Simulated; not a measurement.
# TiNbB2: a listed cell, distorted in several ways

Aim: see how energy, forces, stress and gap of TiNbB2 answer to further strains and shifts, swapped elements. Nothing is relaxed unless a step says so.

Program: an electronic-structure code. Level of theory: DFT PBEsol, scalar-relativistic, plane waves, PAW. These are calculated values, not measurements.

## 1. Starting point

Symmetry: Amm2, No. 38, orthorhombic system. The conventional cell has a = 3.100 Å, b = 3.297 Å, c = 8.664 Å, α = 90.00°, β = 90.00°, γ = 90.00°. Around Ti (site symmetry mm2) lie 7 B at 2.38 to 2.59 Å. Nb (site symmetry mm2) is surrounded by 7 B at 2.39 to 2.56 Å. B (site symmetry mm2) is surrounded by 2 B at 1.84 Å and 4 Ti at 2.38 Å and 3 Nb at 2.42 to 2.56 Å. Around B (site symmetry mm2) lie 2 B at 1.84 Å and 4 Nb at 2.39 Å and 3 Ti at 2.40 to 2.59 Å.

As a file:

```
Ti Nb B
1.0
     3.10046    0.00000    0.00000
     0.00000    1.64839    4.33210
     0.00000   -1.64839    4.33210
Ti Nb B
1 1 2
Direct
  0.00000 0.14451 0.14451
  0.50000 0.85361 0.85360
  0.50000 0.55841 0.55841
  0.00000 0.44347 0.44347
```

The structure comes from the Materials Project (structure only).

## 2. Substitution of an element, cell strained: Nb → Zr, first probe

Against the listed cell: Zr takes all sites of Nb, and lengths are scaled by 1.013 as a first guess of the size; strain xx, yy, zz, yz, xz, xy = -0.5, -0.5, -0.5, +0.0, +0.0, +0.0 %.

Contents of input.yaml:

```yaml
crystal:
  lattice:
    - [3.1261217386, 0.0, 0.0]
    - [0.0, 1.6620297534, 4.3679509394]
    - [0.0, -1.6620297534, 4.3679509394]
  atoms:
    - { symbol: Ti, position: [0.0, 0.14451185, 0.14451185] }
    - { symbol: Zr, position: [0.5, 0.85360459, 0.85360459] }
    - { symbol: B, position: [0.5, 0.55841133, 0.55841133] }
    - { symbol: B, position: [0.0, 0.44347223, 0.44347223] }
basis:
  ecutwfc: 420
kpoints:
  mp_grid: { grid: [6, 6, 6] }
hamiltonian:
  xc: pbesol
scf:
  occupations: { method: gaussian, width: 0.1 }
output:
  forces: true
  stress: true
  eigenvalues: true
```

On the command line:

```bash
> dft run input.yaml --threads 1 --pin off --max-ram 1331MiB --backend cpu --events-out ev --progress --plain --runs-dir out
```

Standard output:

```text
Warning: RAYON_NUM_THREADS=1 ignored (pool sized by the plan → 1); use --threads N
Engine: dft, x86_64-unknown-linux-gnu
Pseudopotentials: kind: paw
Pseudopotential: Ti, paw, valence charge 12, recommended cutoff 420 eV (normal), Ti.paw
Pseudopotential: Zr, paw, valence charge 12, recommended cutoff 420 eV (normal), Zr.paw
Pseudopotential: B, paw, valence charge 3, recommended cutoff 420 eV (normal), B.paw
Functional definition: PBEsol
  exchange = pbesol_x
  correlation = pbesol_c
Crystal: 4 atoms, lattice volume = 45.389 Å³
Basis set: ecut = 420 eV, 901 PW (Γ), exchange–correlation on 48×64×64 points (8 copies of the dense FFT grid, shifted against one another)
Bands: 19, of which v1, the nominal top of the filled ones, is band 15 counted from 1 (14 counted from 0)
Symmetry: 4 space group operations
Space group: Amm2 (ITA 38), of the structure as read, at distance tolerance 3.6e-5 Å
k-points: 52 of 216 (time reversal used)
Non-local potential: Ti, projectors of the file, l = 0: 3, l = 1: 2, l = 2: 3, l = 3: 1
Non-local potential: Zr, projectors of the file, l = 0: 3, l = 1: 2, l = 2: 2, l = 3: 2
Non-local potential: B, projectors of the file, l = 0: 2, l = 1: 2, l = 2: 1
PAW form: soft (Blöchl's): semilocal exchange-correlation on the pseudo side does not see the compensation charge
PAW frozen core: Ti, regenerated for the run's functional, and the local potential with it (the file was generated under x = pbe(κ = 0.804, μ = 0.2195149727645171), c = pbe(β = 0.06672455060314922))
PAW frozen core: Zr, regenerated for the run's functional, and the local potential with it (the file was generated under x = pbe(κ = 0.804, μ = 0.2195149727645171), c = pbe(β = 0.06672455060314922))
PAW frozen core: B, regenerated for the run's functional, and the local potential with it (the file was generated under x = pbe(κ = 0.804, μ = 0.2195149727645171), c = pbe(β = 0.06672455060314922))
PAW one-centre angular grid: Ti, 590 points (default); XC on 64 Gauss nodes
PAW one-centre angular grid: Zr, 590 points (default); XC on 64 Gauss nodes
PAW one-centre angular grid: B, 110 points (default); XC on 64 Gauss nodes
Initial density: superposition of atomic densities (neutral atoms: chi_scale 0, normalization atom), corrected by the library's trained network
Initial wavefunctions: pseudopotential atomic-orbital guess
Functional: x = pbesol(κ = 0.804, μ = 0.12345679012345678), c = pbesol(β = 0.046)
SCF iter   1: F=—  HF=-6910.829656 eV  |F-HF|=—  |Δ(HF+E_count)|=         —  Δρ=6.96e-3  dr2=2.24e-2  ethr=1.77e-3  ⟨swp⟩=4.6  Hψ=4096  notcnv=0
preconditioner: auto → Kerker (q_TF=auto, 2.546 Å⁻¹)  [metal: Δε(μ)=0.031 eV  Ē_g=5.688 eV  σ=0.100 eV  W_gap=0.17  n_scr=12 (ndim 8)  ℏωp=20.6 eV  f_vac=0.000  D(μ)=2.86/eV (n_scr^D=26)]
SCF iter   2: F=—  HF=-6910.824586 eV  |F-HF|=—  |Δ(HF+E_count)|=   5.07e-3  Δρ=3.49e-3  dr2=6.57e-3  ethr=7.46e-5  ⟨swp⟩=1.2  Hψ=1414  notcnv=0
SCF iter   3: F=—  HF=-6910.822896 eV  |F-HF|=—  |Δ(HF+E_count)|=   1.69e-3  Δρ=5.37e-4  dr2=2.41e-4  ethr=2.19e-5  ⟨swp⟩=2.0  Hψ=1323  notcnv=0
SCF iter   4: F=—  HF=-6910.822840 eV  |F-HF|=—  |Δ(HF+E_count)|=   5.58e-5  Δρ=9.45e-5  dr2=5.07e-6  ethr=8.03e-7  ⟨swp⟩=2.0  Hψ=1315  notcnv=0
SCF iter   5: F=—  HF=-6910.822836 eV  |F-HF|=—  |Δ(HF+E_count)|=   3.27e-6  Δρ=2.12e-5  dr2=1.94e-7  ethr=1.69e-8  ⟨swp⟩=2.1  Hψ=1404  notcnv=0
SCF iter   6: F=-6910.822836 eV  HF=-6910.822836 eV  |F-HF|=1.76e-9  |Δ(HF+E_count)|=   2.91e-8  Δρ=3.34e-6  dr2=4.12e-9  ethr=3.33e-10  ⟨swp⟩=5.1  Hψ=3849  notcnv=0
SCF 1 converged in 6 iterations: F = -6910.822836 eV  dr2 = 4.12e-9
SCF converged after 6 iterations
Free energy (F): -6910.822836 eV
Harris-Foulkes:  -6910.822836 eV  (|F-HF|=1.76e-9)
Internal energy: -6910.807890 eV  (E = F + TS)
E sigma→0 (E₀):  -6910.815363 eV
Entropy (-TS):   -0.014946 eV (-3.737 meV/atom)
Fermi energy:    15.021088 eV
--- Per-component energies (eV) ---
  E_band       = -151.836412
  E_kinetic    = 711.287205
  E_local      = -1327.435746  (includes V_loc(G=0)·N_el)
  E_nonlocal   = 111.709987
  E_hartree    = 501.991094
  E_xc         = -325.915296
  E_vxc        = -394.398876  (∫ρ·V_xc dr)
  E_paw        = -4073.263859  (= ΣΔE_a)
  E_vpaw       = -256.981752  (= ΣTr[D̂ρ^β])
  E_aug_tail   = 0.000128  (compensation charges beyond the density's cutoff)
  E_ewald      = -2509.515930
  E_core_change = 0.334527  (= ΣΔE_core)
  E_smearing   = -0.014946  (= −TS)
  E_closure    = 0.000000  (closes the sum)
  Σ components = -6910.822836   (vs F -6910.822836, Δ=0.00e0)
--- Forces (eV/Å), atoms counted from 1 ---
  atom   1  Ti     0.00000000    -0.00000000    -0.89732574
  atom   2  Zr     0.00000000     0.00000000    -0.17790256
  atom   3  B      0.00000000     0.00000000     0.17034511
  atom   4  B      0.00000000     0.00000000     0.90486123
  max |Σ_I F_I| component: 2.20e-5 eV/Å
--- Stress (GPa, compression-positive) ---
        5.558406      -0.000000      -0.000000
       -0.000000      12.417148       0.000000
       -0.000000       0.000000       8.090226
  P = ⅓ Tr σ = 8.6886 GPa (86.886 kbar)
--- Band table (eV; the first three rows and the last of 52) ---
  k-point 0: bands = ["-40.9741", "-32.3515", "-17.4152", "-17.3588", "-17.2151", "-10.6105", "-10.4138", "-10.1877", "4.4209", "9.5562", "12.9677", "12.9955", "13.2048", "13.4500", "15.4912", "16.4662", "16.9199", "17.2748", "18.2187"]
  k-point 1: bands = ["-40.9717", "-32.3427", "-17.4107", "-17.3906", "-17.2114", "-10.6101", "-10.5331", "-10.1766", "4.7998", "9.8650", "11.3909", "13.2737", "13.3291", "14.3195", "15.8806", "16.1792", "16.4108", "16.9218", "17.8560"]
  k-point 2: bands = ["-40.9668", "-32.3250", "-17.4545", "-17.4015", "-17.2040", "-10.7911", "-10.5771", "-10.1542", "5.5623", "9.9895", "11.2628", "12.8169", "13.1006", "14.3106", "15.7661", "15.7972", "16.8133", "16.9298", "17.6079"]
  k-point 51: bands = ["-40.9548", "-32.2820", "-17.4273", "-17.3964", "-17.3350", "-10.9109", "-10.5428", "-10.3257", "7.4459", "7.7692", "12.0377", "12.4293", "13.7982", "14.2326", "15.1519", "15.2314", "16.2546", "17.0863", "17.0869"]
```

Run time: 2.3 s. Hardware: 1 thread of an x86-64 CPU, shared host; peak memory 0.55 GiB.

## 3. Substitution of an element, cell strained: Nb → Zr

Edit input.yaml of step 2 so:

```diff
@@ -13,3 +13,3 @@
 kpoints:
-  mp_grid: { grid: [6, 6, 6] }
+  mp_grid: { grid: [14, 14, 14] }
 hamiltonian:
```

On the command line:

```bash
> dft run input.yaml --threads 1 --pin off --max-ram 1331MiB --backend cpu --events-out ev --progress --plain --runs-dir out
```

Standard output:

```text
Warning: RAYON_NUM_THREADS=1 ignored (pool sized by the plan → 1); use --threads N
[... 8 set-up lines as earlier in the session ...]
Crystal: 4 atoms, lattice volume = 45.389 Å³
Basis set: ecut = 420 eV, 901 PW (Γ), exchange–correlation on 48×64×64 points (8 copies of the dense FFT grid, shifted against one another)
Bands: 19, of which v1, the nominal top of the filled ones, is band 15 counted from 1 (14 counted from 0)
[... 2 set-up lines as earlier in the session ...]
k-points: 456 of 2744 (time reversal used)
[... 13 set-up lines as earlier in the session ...]
SCF iter   1: F=—  HF=-6910.832293 eV  |F-HF|=—  |Δ(HF+E_count)|=         —  Δρ=7.09e-3  dr2=2.27e-2  ethr=1.77e-3  ⟨swp⟩=4.6  Hψ=35826  notcnv=0
preconditioner: auto → Kerker (q_TF=auto, 2.546 Å⁻¹)  [metal: Δε(μ)=0.000 eV  Ē_g=5.688 eV  σ=0.100 eV  W_gap=0.00  n_scr=12 (ndim 8)  ℏωp=20.6 eV  f_vac=0.000  D(μ)=2.49/eV (n_scr^D=26)]
SCF iter   2: F=—  HF=-6910.827321 eV  |F-HF|=—  |Δ(HF+E_count)|=   4.97e-3  Δρ=3.57e-3  dr2=6.65e-3  ethr=7.58e-5  ⟨swp⟩=1.2  Hψ=12421  notcnv=0
SCF iter   3: F=—  HF=-6910.825616 eV  |F-HF|=—  |Δ(HF+E_count)|=   1.70e-3  Δρ=5.31e-4  dr2=2.31e-4  ethr=2.22e-5  ⟨swp⟩=2.0  Hψ=11703  notcnv=0
SCF iter   4: F=—  HF=-6910.825564 eV  |F-HF|=—  |Δ(HF+E_count)|=   5.18e-5  Δρ=9.32e-5  dr2=5.31e-6  ethr=7.70e-7  ⟨swp⟩=2.0  Hψ=11573  notcnv=0
SCF iter   5: F=—  HF=-6910.825563 eV  |F-HF|=—  |Δ(HF+E_count)|=   9.20e-7  Δρ=2.02e-5  dr2=1.82e-7  ethr=1.77e-8  ⟨swp⟩=2.1  Hψ=12098  notcnv=0
SCF iter   6: F=-6910.825563 eV  HF=-6910.825563 eV  |F-HF|=2.18e-9  |Δ(HF+E_count)|=   2.67e-8  Δρ=3.26e-6  dr2=4.30e-9  ethr=3.33e-10  ⟨swp⟩=5.0  Hψ=32709  notcnv=0
SCF 1 converged in 6 iterations: F = -6910.825563 eV  dr2 = 4.30e-9
SCF converged after 6 iterations
Free energy (F): -6910.825563 eV
Harris-Foulkes:  -6910.825563 eV  (|F-HF|=2.18e-9)
Internal energy: -6910.812551 eV  (E = F + TS)
E sigma→0 (E₀):  -6910.819057 eV
Entropy (-TS):   -0.013012 eV (-3.253 meV/atom)
Fermi energy:    15.012508 eV
--- Per-component energies (eV) ---
  E_band       = -151.880928
  E_kinetic    = 711.277482
  E_local      = -1327.367811  (includes V_loc(G=0)·N_el)
  E_nonlocal   = 111.687262
  E_hartree    = 501.943818
  E_xc         = -325.919145
  E_vxc        = -394.403316  (∫ρ·V_xc dr)
  E_paw        = -4073.252881  (= ΣΔE_a)
  E_vpaw       = -256.962886  (= ΣTr[D̂ρ^β])
  E_aug_tail   = 0.000128  (compensation charges beyond the density's cutoff)
  E_ewald      = -2509.515930
  E_core_change = 0.334527  (= ΣΔE_core)
  E_smearing   = -0.013012  (= −TS)
  E_closure    = -0.000000  (closes the sum)
  Σ components = -6910.825563   (vs F -6910.825563, Δ=0.00e0)
--- Forces (eV/Å), atoms counted from 1 ---
  atom   1  Ti     0.00000000    -0.00000000    -0.88999934
  atom   2  Zr     0.00000000    -0.00000000    -0.21803627
  atom   3  B      0.00000000     0.00000000     0.21370827
  atom   4  B      0.00000000    -0.00000000     0.89430495
  max |Σ_I F_I| component: 2.24e-5 eV/Å
--- Stress (GPa, compression-positive) ---
        5.557782      -0.000000      -0.000000
       -0.000000      12.655692       0.000000
       -0.000000       0.000000       8.121818
  P = ⅓ Tr σ = 8.7784 GPa (87.784 kbar)
--- Band table (eV; the first three rows and the last of 456) ---
  k-point 0: bands = ["-40.9769", "-32.3527", "-17.4153", "-17.3568", "-17.2243", "-10.6075", "-10.4152", "-10.1929", "4.4200", "9.5561", "12.9680", "12.9926", "13.2026", "13.4482", "15.4923", "16.4680", "16.9173", "17.2723", "18.2155"]
  k-point 1: bands = ["-40.9764", "-32.3509", "-17.4144", "-17.3631", "-17.2236", "-10.6066", "-10.4400", "-10.1907", "4.4945", "9.6195", "12.2655", "13.1263", "13.4340", "13.7582", "15.5805", "16.4156", "16.6564", "17.2422", "18.1512"]
  k-point 2: bands = ["-40.9751", "-32.3460", "-17.4118", "-17.3808", "-17.2215", "-10.6057", "-10.5069", "-10.1845", "4.7048", "9.7927", "11.5810", "13.2335", "13.3684", "14.2326", "15.8142", "16.2765", "16.3673", "17.0146", "17.9506"]
  k-point 455: bands = ["-40.9576", "-32.2832", "-17.4364", "-17.3965", "-17.3330", "-10.9161", "-10.5398", "-10.3270", "7.4457", "7.7667", "12.0395", "12.4275", "13.7949", "14.2319", "15.1546", "15.2317", "16.2564", "17.0855", "17.0868"]
```

It took 16 s on 1 thread of an x86-64 CPU, shared host; peak memory 0.86 GiB.

## 4. Changed: occupations.method tetrahedron, width left out

Edit input.yaml of step 3 so:

```diff
@@ -17,6 +17,6 @@
 scf:
-  occupations: { method: gaussian, width: 0.1 }
+  occupations: { method: tetrahedron }
 output:
   forces: true
+  eigenvalues: true
   stress: true
-  eigenvalues: true
```

On the command line:

```bash
> dft run input.yaml --threads 1 --pin off --max-ram 1331MiB --backend cpu --events-out ev --progress --plain --runs-dir out
```

Standard output:

```text
Warning: output.forces, output.stress, relax.cell or npt_langevin: where a Kohn–Sham band that disperses or a degenerate level is filled in part under the method tetrahedron, the forces or the stress that this run publishes need not agree with its energy (scf.occupations.method in the input reference, under Limitations); prefer a smearing scheme for the forces or the stress
Warning: RAYON_NUM_THREADS=1 ignored (pool sized by the plan → 1); use --threads N
[... 8 set-up lines as earlier in the session ...]
Crystal: 4 atoms, lattice volume = 45.389 Å³
Basis set: ecut = 420 eV, 901 PW (Γ), exchange–correlation on 48×64×64 points (8 copies of the dense FFT grid, shifted against one another)
Bands: 19, of which v1, the nominal top of the filled ones, is band 15 counted from 1 (14 counted from 0)
[... 2 set-up lines as earlier in the session ...]
k-points: 456 of 2744 (time reversal used)
[... 13 set-up lines as earlier in the session ...]
SCF iter   1: F=—  HF=-6910.825522 eV  |F-HF|=—  |Δ(HF+E_count)|=         —  Δρ=7.18e-3  dr2=2.37e-2  ethr=1.77e-3  ⟨swp⟩=5.4  Hψ=36479  notcnv=0
preconditioner: auto → Kerker (q_TF=auto, 2.546 Å⁻¹)  [metal: no gap  n_scr=12 (ndim 8)  ℏωp=20.6 eV  f_vac=0.000]
SCF iter   2: F=—  HF=-6910.820310 eV  |F-HF|=—  |Δ(HF+E_count)|=   5.21e-3  Δρ=3.42e-3  dr2=7.26e-3  ethr=7.89e-5  ⟨swp⟩=2.4  Hψ=16420  notcnv=0  defer=71
SCF iter   3: F=—  HF=-6910.818895 eV  |F-HF|=—  |Δ(HF+E_count)|=   1.41e-3  Δρ=1.80e-3  dr2=1.70e-3  ethr=2.42e-5  ⟨swp⟩=2.0  Hψ=12512  notcnv=0  defer=71
SCF iter   4: F=—  HF=-6910.818493 eV  |F-HF|=—  |Δ(HF+E_count)|=   4.02e-4  Δρ=3.19e-4  dr2=6.91e-5  ethr=5.66e-6  ⟨swp⟩=2.2  Hψ=13660  notcnv=0  defer=71
SCF iter   5: F=—  HF=-6910.818474 eV  |F-HF|=—  |Δ(HF+E_count)|=   1.94e-5  Δρ=5.94e-5  dr2=1.91e-6  ethr=2.30e-7  ⟨swp⟩=2.0  Hψ=13218  notcnv=0  defer=71
SCF iter   6: F=-6910.818473 eV  HF=-6910.818473 eV  |F-HF|=2.71e-8  |Δ(HF+E_count)|=   7.31e-7  Δρ=1.25e-5  dr2=5.09e-8  ethr=3.33e-10  ⟨swp⟩=3.3  Hψ=37217  notcnv=0
SCF 1 converged in 6 iterations: F = -6910.818473 eV  dr2 = 5.09e-8
SCF converged after 6 iterations
Stability not checked: this state was not tested for a lower state beside it, because cold or Methfessel-Paxton smearing, or corrected tetrahedra, fill the levels in a way that the test cannot read (fill_not_monotonic; see scf.lower_state_search)
Free energy (F): -6910.818473 eV
Harris-Foulkes:  -6910.818473 eV  (|F-HF|=2.71e-8)
Internal energy: -6910.818467 eV  (E = F + TS)
E sigma→0 (E₀):  -6910.818473 eV
Entropy (-TS):   -0.000006 eV (-0.001 meV/atom)
Fermi energy:    15.014035 eV
--- Per-component energies (eV) ---
  E_band       = -151.907089
  E_kinetic    = 711.273857
  E_local      = -1327.338488  (includes V_loc(G=0)·N_el)
  E_nonlocal   = 111.674337
  E_hartree    = 501.922078
  E_xc         = -325.920268
  E_vxc        = -394.404479  (∫ρ·V_xc dr)
  E_paw        = -4073.248708  (= ΣΔE_a)
  E_vpaw       = -256.956384  (= ΣTr[D̂ρ^β])
  E_aug_tail   = 0.000128  (compensation charges beyond the density's cutoff)
  E_ewald      = -2509.515930
  E_core_change = 0.334527  (= ΣΔE_core)
  E_smearing   = -0.000006  (= −TS)
  E_closure    = 0.000000  (closes the sum)
  Σ components = -6910.818473   (vs F -6910.818473, Δ=0.00e0)
--- Forces (eV/Å), atoms counted from 1 ---
  atom   1  Ti     0.00000000    -0.00000000    -0.89073547
  atom   2  Zr     0.00000000    -0.00000000    -0.21716257
  atom   3  B      0.00000000     0.00000000     0.22140055
  atom   4  B      0.00000000    -0.00000000     0.88651337
  max |Σ_I F_I| component: 1.59e-5 eV/Å
--- Stress (GPa, compression-positive) ---
        5.638800      -0.000000      -0.000000
       -0.000000      12.721044       0.000000
       -0.000000       0.000000       8.026201
  P = ⅓ Tr σ = 8.7953 GPa (87.953 kbar)
--- Band table (eV; the first three rows and the last of 456) ---
  k-point 0: bands = ["-40.9784", "-32.3526", "-17.4155", "-17.3584", "-17.2266", "-10.6074", "-10.4153", "-10.1925", "4.4185", "9.5563", "12.9660", "12.9931", "13.2022", "13.4462", "15.4912", "16.4685", "16.9173", "17.2708", "18.2152"]
  k-point 1: bands = ["-40.9779", "-32.3509", "-17.4146", "-17.3647", "-17.2258", "-10.6065", "-10.4401", "-10.1903", "4.4930", "9.6197", "12.2645", "13.1262", "13.4320", "13.7576", "15.5794", "16.4161", "16.6561", "17.2412", "18.1510"]
  k-point 2: bands = ["-40.9766", "-32.3460", "-17.4120", "-17.3824", "-17.2238", "-10.6057", "-10.5070", "-10.1842", "4.7032", "9.7928", "11.5800", "13.2334", "13.3664", "14.2321", "15.8133", "16.2762", "16.3674", "17.0138", "17.9504"]
  k-point 455: bands = ["-40.9590", "-32.2831", "-17.4386", "-17.3967", "-17.3346", "-10.9157", "-10.5398", "-10.3272", "7.4439", "7.7647", "12.0395", "12.4289", "13.7944", "14.2299", "15.1541", "15.2309", "16.2563", "17.0853", "17.0863"]
```

Wall time 19 s (1 thread of an x86-64 CPU, shared host); peak memory 0.84 GiB.

| run | ending | energy change | pressure (GPa) | gap (eV) | force (eV/Å) | cycles | time |
| --- | --- | --- | --- | --- | --- | --- | --- |
| step 3 | converged | 0 | 8.8 | 0.00 | 0.89 | 6 | 16 s |
| variant | converged | +0.1 meV/atom (σ→0) | 8.8 | 0.00 | 0.89 | 6 | 19 s |

Changing the smearing leaves the energy as it was (+0.1 meV/atom).

(Part 1 of 2 ends here.)
